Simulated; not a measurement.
# W: structure types compared, part 2 of 4

Which of 2 starting structures gives the lowest energy for W? Each is relaxed alike.

DFT PBEsol, scalar-relativistic, plane waves, PAW. Earlier steps stand in the parts before.

### 4 Full relaxation (candidate A)

File input.yaml:

```yaml
crystal:
  lattice:
    - [-1.5783611717, 1.5783611717, 1.5783611717]
    - [1.5783611717, -1.5783611717, 1.5783611717]
    - [1.5783611717, 1.5783611717, -1.5783611717]
  atoms:
    - { symbol: W, position: [0.0, 0.0, 0.0] }
basis:
  ecutwfc: 420
kpoints:
  mp_grid: { grid: [24, 24, 24] }
hamiltonian:
  xc: pbesol
scf:
  occupations: { method: gaussian, width: 0.1 }
output:
  forces: true
  stress: true
  eigenvalues: true
relax:
  adjacent_minimum: "off"
  f_tol: 0.01
  max_steps: 80
  cell: { stress_tol: 0.05 }
```

What it wrote:

```text
Warning: RAYON_NUM_THREADS=1 ignored (pool sized by the plan → 1); use --threads N
Engine: dft, aarch64-unknown-linux-gnu
Pseudopotentials: kind: paw
Pseudopotential: W, paw, valence charge 14, recommended cutoff 420 eV (normal), W.paw
Functional definition: PBEsol
  exchange = pbesol_x
  correlation = pbesol_c
Crystal: 1 atoms, lattice volume = 15.728 Å³
Basis set: ecut = 420 eV, 321 PW (Γ), exchange–correlation on 40×40×40 points (8 copies of the dense FFT grid, shifted against one another)
Bands: 11, of which v1, the nominal top of the filled ones, is band 7 counted from 1 (6 counted from 0)
Symmetry: 48 space group operations
Space group: Im-3m (ITA 229), of the structure as read, at distance tolerance 2.5e-5 Å
k-points: 413 of 13824
Non-local potential: W, projectors of the file, l = 0: 3, l = 1: 2, l = 2: 2, l = 3: 1
PAW form: soft (Blöchl's): semilocal exchange-correlation on the pseudo side does not see the compensation charge
PAW frozen core: W, regenerated for the run's functional, and the local potential with it (the file was generated under x = pbe(κ = 0.804, μ = 0.2195149727645171), c = pbe(β = 0.06672455060314922))
PAW one-centre angular grid: W, 590 points (default); XC on 64 Gauss nodes
Initial density: superposition of atomic densities (neutral atoms: chi_scale 0, normalization atom), corrected by the library's trained network
Initial wavefunctions: pseudopotential atomic-orbital guess
Functional: x = pbesol(κ = 0.804, μ = 0.12345679012345678), c = pbesol(β = 0.046)
SCF iter   1: F=—  HF=-10256.568549 eV  |F-HF|=—  |Δ(HF+E_count)|=         —  Δρ=1.97e-3  dr2=1.28e-4  ethr=1.77e-3  ⟨swp⟩=5.0  Hψ=23870  notcnv=0
preconditioner: auto → none  [metal: Δε(μ)=0.004 eV  Ē_g=9.132 eV  σ=0.100 eV  W_gap=0.02  n_scr=0 (ndim 8)  ℏωp=22.9 eV  f_vac=0.000  D(μ)=0.40/eV (n_scr^D=0)]
SCF iter   2: F=—  HF=-10256.568310 eV  |F-HF|=—  |Δ(HF+E_count)|=   2.39e-4  Δρ=1.04e-3  dr2=3.88e-5  ethr=9.12e-7  ⟨swp⟩=2.1  Hψ=10269  notcnv=0
SCF iter   3: F=—  HF=-10256.568348 eV  |F-HF|=—  |Δ(HF+E_count)|=   3.76e-5  Δρ=2.67e-4  dr2=8.31e-6  ethr=2.77e-7  ⟨swp⟩=2.0  Hψ=6760  notcnv=0
SCF iter   4: F=—  HF=-10256.568345 eV  |F-HF|=—  |Δ(HF+E_count)|=   2.85e-6  Δρ=8.02e-5  dr2=7.83e-7  ethr=5.93e-8  ⟨swp⟩=2.8  Hψ=6839  notcnv=0
iter 5 did not close the SCF: its close was put off for the readings that it lacked (scf_convergence_deferred on its scf_iter line)
SCF iter   5: F=-10256.568345 eV  HF=-10256.568345 eV  |F-HF|=1.72e-8  |Δ(HF+E_count)|=   3.78e-7  Δρ=1.43e-5  dr2=2.09e-8  ethr=5.59e-9  ⟨swp⟩=2.0  Hψ=6672  notcnv=0
SCF iter   6: F=-10256.568345 eV  HF=-10256.568345 eV  |F-HF|=6.17e-10  |Δ(HF+E_count)|=   8.95e-9  Δρ=2.49e-6  dr2=7.37e-10  ethr=1.49e-10  ⟨swp⟩=2.3  Hψ=16277  notcnv=0
SCF 1 converged in 6 iterations: F = -10256.568345 eV  dr2 = 7.37e-10
relax step   1: F+E_penalty+E_count = -10256.56834472 eV  Δ(F+E_penalty+E_count) = +0.000e0 eV  max|allowed force component| = 0.000e0 eV/Å  Δτ_max = 0.0000 Å  P = -0.791 GPa  Ω = 15.728 Å³  (6 SCF iters, dr2 threshold 1.00e-7 eV, accepted)
Crystal: 1 atoms, lattice volume = 15.586 Å³
Initial density: handed on by an earlier stage of this run
Initial wavefunctions: those handed on with the density
iter 1 solved again at ethr=9.85e-8 eV; its pass at ethr=3.10e-3 eV (dr2=1.38e-5 eV) is discarded
SCF iter   1: F=—  HF=-10256.567807 eV  |F-HF|=—  |Δ(HF+E_count)|=         —  Δρ=3.09e-4  dr2=4.01e-6  ethr=9.85e-8  ⟨swp⟩=2.3  Hψ=31021  notcnv=0
preconditioner: auto → none  [metal: Δε(μ)=0.023 eV  Ē_g=9.219 eV  σ=0.100 eV  W_gap=0.13  n_scr=0 (ndim 8)  ℏωp=23.0 eV  f_vac=0.000  D(μ)=0.40/eV (n_scr^D=0)]
SCF iter   2: F=—  HF=-10256.567809 eV  |F-HF|=—  |Δ(HF+E_count)|=   2.01e-6  Δρ=1.49e-4  dr2=7.20e-7  ethr=2.86e-8  ⟨swp⟩=2.9  Hψ=7142  notcnv=0
SCF iter   3: F=-10256.567810 eV  HF=-10256.567810 eV  |F-HF|=1.13e-8  |Δ(HF+E_count)|=   1.18e-6  Δρ=2.21e-5  dr2=2.32e-8  ethr=7.14e-10  ⟨swp⟩=3.2  Hψ=15899  notcnv=0
SCF 2 converged in 3 iterations: F = -10256.567810 eV  dr2 = 2.32e-8
relax step   2: F+E_penalty+E_count = -10256.56780973 eV  Δ(F+E_penalty+E_count) = +5.350e-4 eV  max|allowed force component| = 0.000e0 eV/Å  Δτ_max = 0.0000 Å  P = +2.148 GPa  Ω = 15.586 Å³  energy of the carried Pulay correction = +5.548e-5 eV  (3 SCF iters, dr2 threshold 1.00e-7 eV, rejected (line search))
Crystal: 1 atoms, lattice volume = 15.690 Å³
iter 1 solved again at ethr=5.36e-8 eV; its pass at ethr=3.10e-3 eV (dr2=7.50e-6 eV) is discarded
SCF iter   1: F=—  HF=-10256.568455 eV  |F-HF|=—  |Δ(HF+E_count)|=         —  Δρ=2.05e-4  dr2=1.79e-6  ethr=5.36e-8  ⟨swp⟩=2.2  Hψ=30239  notcnv=0
preconditioner: auto → none  [metal: Δε(μ)=0.006 eV  Ē_g=9.156 eV  σ=0.100 eV  W_gap=0.03  n_scr=0 (ndim 8)  ℏωp=23.0 eV  f_vac=0.000  D(μ)=0.40/eV (n_scr^D=0)]
SCF iter   2: F=—  HF=-10256.568455 eV  |F-HF|=—  |Δ(HF+E_count)|=  9.02e-10  Δρ=9.82e-5  dr2=3.19e-7  ethr=1.28e-8  ⟨swp⟩=2.9  Hψ=7138  notcnv=0
SCF iter   3: F=—  HF=-10256.568456 eV  |F-HF|=—  |Δ(HF+E_count)|=   5.20e-7  Δρ=1.46e-5  dr2=1.02e-8  ethr=2.28e-9  ⟨swp⟩=2.0  Hψ=4956  notcnv=0
SCF iter   4: F=—  HF=-10256.568456 eV  |F-HF|=—  |Δ(HF+E_count)|=   7.25e-9  Δρ=1.20e-6  dr2=5.22e-11  ethr=7.27e-11  ⟨swp⟩=2.1  Hψ=7190  notcnv=0
SCF iter   5: F=-10256.568456 eV  HF=-10256.568456 eV  |F-HF|=0.00e0  |Δ(HF+E_count)|=  2.36e-11  Δρ=7.02e-8  dr2=3.28e-13  ethr=1.00e-12  ⟨swp⟩=5.9  Hψ=16926  notcnv=0
SCF 3 converged in 5 iterations: F = -10256.568456 eV  dr2 = 3.28e-13
relax step   3: F+E_penalty+E_count = -10256.56845574 eV  Δ(F+E_penalty+E_count) = -1.110e-4 eV  max|allowed force component| = 0.000e0 eV/Å  Δτ_max = 0.0000 Å  P = -0.008 GPa  Ω = 15.690 Å³  energy of the carried Pulay correction = +1.498e-5 eV  (5 SCF iters, accepted)
Initial wavefunctions: pseudopotential atomic-orbital guess (no wavefunctions were taken with the density)
iter 1 solved again at ethr=4.23e-8 eV; its pass at ethr=3.10e-3 eV (dr2=5.93e-6 eV) is discarded
SCF iter   1: F=—  HF=-10256.568440 eV  |F-HF|=—  |Δ(HF+E_count)|=         —  Δρ=6.64e-6  dr2=1.01e-9  ethr=4.23e-8  ⟨swp⟩=3.0  Hψ=37026  notcnv=0
preconditioner: auto → none  [metal: Δε(μ)=0.006 eV  Ē_g=9.155 eV  σ=0.100 eV  W_gap=0.03  n_scr=0 (ndim 8)  ℏωp=23.0 eV  f_vac=0.000  D(μ)=0.40/eV (n_scr^D=0)]
SCF iter   2: F=—  HF=-10256.568440 eV  |F-HF|=—  |Δ(HF+E_count)|=   7.63e-7  Δρ=3.07e-6  dr2=1.86e-10  ethr=7.22e-12  ⟨swp⟩=3.1  Hψ=8153  notcnv=0
SCF iter   3: F=-10256.568440 eV  HF=-10256.568440 eV  |F-HF|=5.46e-12  |Δ(HF+E_count)|=  5.09e-11  Δρ=3.70e-7  dr2=2.81e-12  ethr=1.00e-12  ⟨swp⟩=4.8  Hψ=22071  notcnv=0
SCF 4 converged in 3 iterations: F = -10256.568440 eV  dr2 = 2.81e-12
relax step   4: F+E_penalty+E_count = -10256.56843970 eV  Δ(F+E_penalty+E_count) = +1.604e-5 eV  max|allowed force component| = 0.000e0 eV/Å  Δτ_max = 0.0000 Å  P = -0.008 GPa  Ω = 15.690 Å³  stress off target by 8.01e-3 GPa  SCF on the basis re-selected at this cell (its energy is not comparable with the rows above)  (3 SCF iters)
basis re-selected at this cell: Δ(F+E_penalty+E_count) = +1.604e-5 eV, ΔP = +0.000 GPa vs the last step (what re-selecting the basis moved, of the pressure what is left beyond the Pulay correction that the steps carried, after the strain that the cell walked since its last selection, with what the two solves' SCF thresholds leave and, on support functions, any second-order correction that the steps lacked; it is no measure of the basis error at this ecutwfc). This SCF's stress stands 8.01e-3 GPa from its target on what of the cell is left free (relax.cell.stress_tol is 5.00e-2 GPa) and its largest allowed force component is 0.00e0 eV/Å (relax.f_tol is 1.00e-2 eV/Å): within both
SCF converged after 3 iterations
Free energy (F): -10256.568440 eV
Harris-Foulkes:  -10256.568440 eV  (|F-HF|=5.46e-12)
Internal energy: -10256.566454 eV  (E = F + TS)
E sigma→0 (E₀):  -10256.567447 eV
Entropy (-TS):   -0.001986 eV (-1.986 meV/atom)
Fermi energy:    22.759327 eV
--- Per-component energies (eV) ---
  E_band       = -80.014741
  E_kinetic    = 450.745730
  E_local      = -593.970198  (includes V_loc(G=0)·N_el)
  E_nonlocal   = 3.010966
  E_hartree    = 213.130820
  E_xc         = -265.437462
  E_vxc        = -238.913545  (∫ρ·V_xc dr)
  E_paw        = -8436.076967  (= ΣΔE_a)
  E_vpaw       = -127.149263  (= ΣTr[D̂ρ^β])
  E_aug_tail   = -0.000058  (compensation charges beyond the density's cutoff)
  E_ewald      = -1628.191077
  E_core_change = 0.221792  (= ΣΔE_core)
  E_smearing   = -0.001986  (= −TS)
  E_closure    = -0.000000  (closes the sum)
  Σ components = -10256.568440   (vs F -10256.568440, Δ=0.00e0)
--- Forces (eV/Å), atoms counted from 1 ---
  atom   1  W     -0.00000000     0.00000000     0.00000000
  max |Σ_I F_I| component: 3.18e-32 eV/Å
--- Stress (GPa, compression-positive) ---
       -0.008008       0.000000      -0.000000
        0.000000      -0.008008       0.000000
        0.000000       0.000000      -0.008008
  P = ⅓ Tr σ = -0.0080 GPa (-0.080 kbar)
--- Band table (eV; the first three rows and the last of 413) ---
  k-point 0: bands = ["-51.3579", "-14.9322", "-14.9322", "-14.9322", "13.0138", "21.4500", "21.4500", "21.4500", "24.9602", "24.9602", "37.2585"]
  k-point 1: bands = ["-51.3555", "-14.9570", "-14.9399", "-14.9323", "13.0998", "21.3974", "21.4395", "21.5330", "24.8725", "24.9608", "37.3329"]
  k-point 2: bands = ["-51.3485", "-15.0294", "-14.9624", "-14.9327", "13.3523", "21.2469", "21.3985", "21.7803", "24.6545", "24.9651", "37.5376"]
  k-point 412: bands = ["-51.1108", "-15.8695", "-15.8695", "-15.8695", "16.7749", "16.7749", "27.9545", "27.9545", "27.9545", "31.0443", "31.0443"]
--- Relaxed structure (3 steps of the walk, 2 accepted, 1 SCFs on fresh bases) ---
  F+E_penalty+E_count = -10256.56843970 eV   max|allowed force component| = 0.000e0 eV/Å   (the final SCF, on the basis selected at the relaxed cell)
  cell:  # Å, volume = 15.6898 Å³
    - [-1.5770752828666112, 1.5770752828666112, 1.5770752828666112]
    - [1.5770752828666112, -1.5770752828666112, 1.5770752828666112]
    - [1.5770752828666112, 1.5770752828666112, -1.5770752828666112]
  atoms:
    - { symbol: W, position: [0.0, 0.0, 0.0] }
```

It took 15 s on 1 thread of an Arm CPU, shared host; peak memory 0.36 GiB.

The steps of the relaxation:

| step | E - E(step 1) (eV/cell) | largest force component (eV/Å) | pressure (GPa) | volume (Å³) |
| --- | --- | --- | --- | --- |
| 1 | 0.0000 | 0.0000 | -0.79 | 15.73 |
| 2 | 0.0005 | 0.0000 | 2.15 | 15.59 |
| 3 | -0.0001 | 0.0000 | -0.01 | 15.69 |
| 4 | -0.0001 | 0.0000 | -0.01 | 15.69 |

Step 1 is the start. Step 4 repeats the geometry before it on a plane-wave basis chosen anew for that cell, so its energy need not be comparable with the rows above. The walk judges its steps with a correction for the finite basis (Pulay term) that this column leaves out, so accepted steps can climb here and lower ones be refused.

Lengths and angles in the start's conventional setting:

|  | before | after | change |
| --- | --- | --- | --- |
| a (Å) | 3.157 | 3.154 | -0.1 % |
| b (Å) | 3.157 | 3.154 | -0.1 % |
| c (Å) | 3.157 | 3.154 | -0.1 % |
| volume (Å³/atom) | 15.73 | 15.69 | -0.2 % |
| shortest distance (Å) | 2.734 | 2.732 | -0.1 % |
| space group (0.01 Å) | Im-3m | Im-3m | same |

Forces and stress were held to the start's 48 operations: a distortion of lower symmetry was not tested.

### 5 Candidate B: structure listed in a database for this formula (Pm-3n, No. 223)

It takes space group Pm-3n (No. 223, cubic). The conventional cell has a = 5.062 Å, b = 5.062 Å, c = 5.062 Å, α = 90.00°, β = 90.00°, γ = 90.00°. W (site symmetry -4m2) is surrounded by 6 W at 2.53 to 2.83 Å. W (site symmetry m-3) is surrounded by 12 W at 2.83 Å.

```cif
data_structure
_symmetry_space_group_name_H-M 'Pm-3n'
_symmetry_Int_Tables_number 223
_cell_length_a 5.0623
_cell_length_b 5.0623
_cell_length_c 5.0623
_cell_angle_alpha 90.000
_cell_angle_beta 90.000
_cell_angle_gamma 90.000
_cell_volume 129.73
loop_
_atom_site_label
_atom_site_type_symbol
_atom_site_symmetry_multiplicity
_atom_site_Wyckoff_symbol
_atom_site_fract_x
_atom_site_fract_y
_atom_site_fract_z
_atom_site_occupancy
W1 W 6 c 0.25000 0.00000 0.50000 1
W2 W 2 a 0.00000 0.00000 0.00000 1
```

### 6 A first look at the start (candidate B)

File input.yaml:

```yaml
crystal:
  lattice:
    - [5.06227038, 0.0, 0.0]
    - [0.0, 5.06227038, 0.0]
    - [0.0, 0.0, 5.06227038]
  atoms:
    - { symbol: W, position: [0.25, 0.0, 0.5] }
    - { symbol: W, position: [0.75, 0.0, 0.5] }
    - { symbol: W, position: [0.0, 0.5, 0.25] }
    - { symbol: W, position: [0.0, 0.5, 0.75] }
    - { symbol: W, position: [0.5, 0.75, 0.0] }
    - { symbol: W, position: [0.5, 0.25, 0.0] }
    - { symbol: W, position: [0.0, 0.0, 0.0] }
    - { symbol: W, position: [0.5, 0.5, 0.5] }
basis:
  ecutwfc: 420
kpoints:
  mp_grid: { grid: [4, 4, 4] }
hamiltonian:
  xc: pbesol
scf:
  occupations: { method: gaussian, width: 0.1 }
  lower_state_search: "off"
output:
  forces: true
  stress: true
  eigenvalues: true
```

What it wrote (excerpt; [...] marks lines left out):

```text
[...]
SCF converged after 6 iterations
Free energy (F): -82051.775303 eV
[...]
E sigma→0 (E₀):  -82051.768888 eV
Entropy (-TS):   -0.012831 eV (-1.604 meV/atom)
Fermi energy:    21.791729 eV
[...]
--- Forces (eV/Å), atoms counted from 1 ---
  atom   1  W      0.00000000     0.00000000     0.00000000
  atom   2  W      0.00000000    -0.00000000     0.00000000
  atom   3  W     -0.00000000     0.00000000    -0.00000000
[...]
  atom   5  W     -0.00000000     0.00000000    -0.00000000
  atom   6  W      0.00000000     0.00000000     0.00000000
  atom   7  W      0.00000000     0.00000000     0.00000000
  atom   8  W      0.00000000    -0.00000000     0.00000000
[...]
--- Stress (GPa, compression-positive) ---
       -5.818136       0.000000       0.000000
        0.000000      -5.818136       0.000000
        0.000000       0.000000      -5.818136
  P = ⅓ Tr σ = -5.8181 GPa (-58.181 kbar)
--- Band table (eV; the first three rows and the last of 10) ---
[...]
```

Run time: 4.5 s. Hardware: 1 thread of an Arm CPU, shared host; peak memory 0.38 GiB.

The probe gives pressure -5.8 GPa, largest force 0.00 eV/Å, gap on this mesh none (metal). With stress or forces this large, a rough relaxation on a coarse mesh goes ahead of the careful one.

(Continued in part 3 of 4.)
